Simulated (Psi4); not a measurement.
**BHLYP/def2-SVPD run of SiHCl3 (trichlorosilane)**

What is the energy change on altering one bond length of SiHCl3 (trichlorosilane) at BHLYP/def2-SVPD? Input form: a Python script.

The results are computed with Psi4 1.11.

2 further runs of the same task are left out: 1 that didn't finish, 1 set aside as unsound or not needed. Runs told in other sessions of the task aren't counted.

**What was measured.**

NIST CCCBDB quotes, for the gas: dipole moment 0.86 D.

The results are compared with them further down.

## Step 1: The system as given

The species is SiHCl3 (5 atoms), meant as a singlet with charge 0. SMILES: `Cl[SiH](Cl)Cl`. The shape is that of a PBE0-D4/def2-TZVP optimisation.

Bond lengths: Cl1–Si2 2.030 Å, Si2–Cl3 2.030 Å, Si2–Cl4 2.030 Å, Si2–H5 1.469 Å. Angles: Cl1–Si2–Cl3 109.5°, Cl1–Si2–Cl4 109.5°, Cl3–Si2–Cl4 109.5°, Cl1–Si2–H5 109.5°, Cl3–Si2–H5 109.4°, Cl4–Si2–H5 109.4°.

## Step 2: The energy at BHLYP/def2-SVPD

Contents of job.py:

```python
import psi4

psi4.set_memory('2200 MB')
psi4.set_num_threads(1)
psi4.set_output_file('psi4.out', False)

m = psi4.geometry("""
0 1
Cl     3.19539460    -1.07984620     1.68540894
Si    -0.15363473    -0.02398062     0.14256094
Cl     0.03344815     3.65416341    -0.92840355
Cl    -0.89954743    -2.21196222    -2.91809618
H     -2.17566058    -0.33837436     2.01851096
units au
symmetry c1
""")

psi4.set_options({
    'reference': 'rks',
    'puream': True,
    'e_convergence': 1e-09,
    'd_convergence': 1e-08,
    'scf_type': 'pk',
    'dft_radial_points': 99,
    'dft_spherical_points': 590,
})

energy_value, wavefunction = psi4.energy('bhhlyp/def2-SVPD', return_wfn=True)
psi4.oeprop(wavefunction, 'DIPOLE', 'MULLIKEN_CHARGES', 'WIBERG_LOWDIN_INDICES', title='BHHLYP')
print('E =', round(energy_value, 9))
```

Launch:

```sh
$ python job.py
```

psi4.out:

```text
[...]
  Running in c1 symmetry.
[...]
  Nuclear repulsion =  338.990847856864434
[...]
  Multiplicity = 1
[...]
  Nalpha       = 33
  Nbeta        = 33
[...]
    Number of basis functions: 113
[...]
   @RKS iter   1: -1670.30832124903691    6.28336e-02   2.26647e-03 DIIS/ADIIS
[...]
   @RKS iter   9: -1670.34024903447835   -3.70619e-11   5.11442e-09 DIIS
[...]
    Orbital Energies [Eh]
    ---------------------
    Doubly Occupied:
       1A   -102.800781     2A   -102.800774     3A   -102.800769
       4A    -67.268171     5A     -9.913466     6A     -9.913463
       7A     -9.913455     8A     -7.569611     9A     -7.569606
      10A     -7.569602    11A     -7.564701    12A     -7.564698
      13A     -7.564676    14A     -7.564671    15A     -7.564662
      16A     -7.564658    17A     -5.733235    18A     -4.001754
      19A     -4.001754    20A     -3.998726    21A     -0.997398
      22A     -0.957351    23A     -0.957350    24A     -0.634330
      25A     -0.505975    26A     -0.505953    27A     -0.505951
      28A     -0.432860    29A     -0.432859    30A     -0.409610
      31A     -0.409608    32A     -0.403569    33A     -0.394397
[...]
  @RKS Final Energy: -1670.34024903447835
   => Energetics <=
    Nuclear Repulsion Energy =            338.9908478568644341
    One-Electron Energy =               -2982.2120606033745389
    Two-Electron Energy =                1027.2910201997631248
    DFT Exchange-Correlation Energy =     -54.4100564877314952
    Empirical Dispersion Energy =           0.0000000000000000
    VV10 Nonlocal Energy =                  0.0000000000000000
    Total Energy =                      -1670.3402490344783473
[...]
 Multipole Moments:
 ------------------------------------------------------------------------------------
     Multipole            Electronic (a.u.)      Nuclear  (a.u.)        Total (a.u.)
 ------------------------------------------------------------------------------------
 L = 1.  Multiply by 2.5417464519 to convert [e a0] to [Debye]
 Dipole X            :          1.4100249           -1.6800177           -0.2699927
 Dipole Y            :          0.2192604           -0.2613269           -0.0420665
 Dipole Z            :         -1.3081609            1.5586836            0.2505227
 Magnitude           :                                                    0.3707119
[...]
  Mulliken Charges: (a.u.)
   Center  Symbol    Alpha    Beta     Spin     Total
       1    CL     8.74087  8.74087  0.00000 -0.48173
       2    SI     6.33093  6.33093  0.00000  1.33813
       3    CL     8.74086  8.74086  0.00000 -0.48173
       4    CL     8.74087  8.74087  0.00000 -0.48173
       5     H     0.44647  0.44647  0.00000  0.10706
   Total alpha = 33.00000, Total beta = 33.00000, Total charge =  0.00000
  Wiberg Bond Indices using Orthogonal Lowdin Orbitals:
[...]
```

On the terminal:

```text
E = -1670.340249034
```

It took 10 s on 1 thread of AMD EPYC 9R45 (Zen 5), shared host; peak memory 0.77 GiB.

## Step 3: The distorted shape: energy and forces at BHLYP/def2-SVPD

Contents of job.py:

```python
import psi4

psi4.set_memory(2200000000)
psi4.set_num_threads(1)
psi4.core.set_output_file('psi4.out', False)

mol = psi4.geometry("""
0 1
Cl     3.04573207    -4.02228395     2.54215785
Si    -0.30329726    -2.96641837     0.99930985
Cl     0.03344815     3.65416341    -0.92840355
Cl    -1.04920996    -5.15439997    -2.06134727
H     -2.32532311    -3.28081211     2.87525987
units bohr
symmetry c1
no_reorient
no_com
""")

psi4.set_options({
    'basis': 'def2-SVPD',
    'puream': True,
    'e_convergence': 1e-09,
    'd_convergence': 1e-08,
    'scf_type': 'pk',
    'dft_radial_points': 99,
    'dft_spherical_points': 590,
})

energy_value, wavefunction = psi4.gradient('BHHLYP', return_wfn=True)
print('gradient / Eh bohr^-1')
print(energy_value.np.round(6))
print(f'energy = {wavefunction.energy():.10f} Eh')
```

Launch:

```sh
$ python job.py
```

psi4.out, cut to the lines that bear on the results:

```text
[...]
  Running in c1 symmetry.
[...]
  Nuclear repulsion =  282.676169958153139
[...]
  Multiplicity = 1
[...]
  Nalpha       = 33
  Nbeta        = 33
[...]
    Number of basis functions: 113
[...]
   @RKS iter   1: -1670.04136760587517   -2.10484e-01   3.63707e-03 DIIS/ADIIS
[...]
   @RKS iter  14: -1670.18433812642979   -5.22959e-12   2.82378e-09 DIIS
[...]
  @RKS Final Energy: -1670.18433812642979
   => Energetics <=
    Nuclear Repulsion Energy =            282.6761699581531389
    One-Electron Energy =               -2868.7127453522821270
    Two-Electron Energy =                 970.1632719230361772
    DFT Exchange-Correlation Energy =     -54.3110346553369467
    Empirical Dispersion Energy =           0.0000000000000000
    VV10 Nonlocal Energy =                  0.0000000000000000
    Total Energy =                      -1670.1843381264300206
[...]
 Multipole Moments:
 ------------------------------------------------------------------------------------
     Multipole            Electronic (a.u.)      Nuclear  (a.u.)        Total (a.u.)
 ------------------------------------------------------------------------------------
 L = 1.  Multiply by 2.5417464519 to convert [e a0] to [Debye]
 Dipole X            :        -28.2098147           27.9380097           -0.2718051
 Dipole Y            :        135.8701694         -138.6935180           -2.8233486
 Dipole Z            :         -8.3203966            9.2565173            0.9361206
 Magnitude           :                                                    2.9868875
[...]
  -Total Gradient:
     Atom            X                  Y                   Z
    ------   -----------------  -----------------  -----------------
       1        0.001053440418    -0.008933821080     0.002689391743
       2       -0.003959665844    -0.004783218179     0.004700036717
       3        0.001931134854     0.034556515171    -0.010216140279
       4       -0.000320209032    -0.009314023038     0.001144821746
       5        0.001301003261    -0.011522988802     0.001676210311
[...]
```

The script printed:

```text
gradient / Eh bohr^-1
[[ 0.001053 -0.008934  0.002689]
 [-0.00396  -0.004783  0.0047  ]
 [ 0.001931  0.034557 -0.010216]
 [-0.00032  -0.009314  0.001145]
 [ 0.001301 -0.011523  0.001676]]
energy = -1670.1843381264 Eh
```

Wall time 18 s (1 thread of AMD EPYC 9R45 (Zen 5), shared host); peak memory 0.75 GiB.

## Step 4: Summary of results

At BHLYP/def2-SVPD:

| quantity | value |
| --- | --- |
| first shape: total energy | -1670.34025 Eh |
| first shape: dipole moment | 0.94 D |
| first shape: HOMO energy | -10.73 eV |
| first shape: LUMO energy | 0.54 eV |
| first shape: HOMO–LUMO gap | 11.27 eV |
| distorted shape: total energy | -1670.18434 Eh |
| distorted shape: dipole moment | 7.59 D |
| distorted shape: HOMO energy | -8.60 eV |
| distorted shape: LUMO energy | -4.67 eV |
| distorted shape: HOMO–LUMO gap | 3.94 eV |
| distorted shape: largest force on an atom | 1.856 eV/Å |
| energy change with the Si2–Cl3 bond stretched from 2.030 to 3.653 Å | 4.243 eV |

In words: One bond (distorted shape) is far stretched, which a spin-restricted single reference describes badly; a broken-symmetry solution may lie lower. With the Si2–Cl3 bond stretched from 2.030 to 3.653 Å the energy rises by 4.24 eV (98 kcal/mol). The first shape isn't relaxed at this level, so the change isn't measured from a minimum. A restricted reference can't describe the breaking bond well at this length. Experiment gives 0.86 D for the dipole moment (NIST CCCBDB), so the computed value is 0.08 D (10 %) too high.
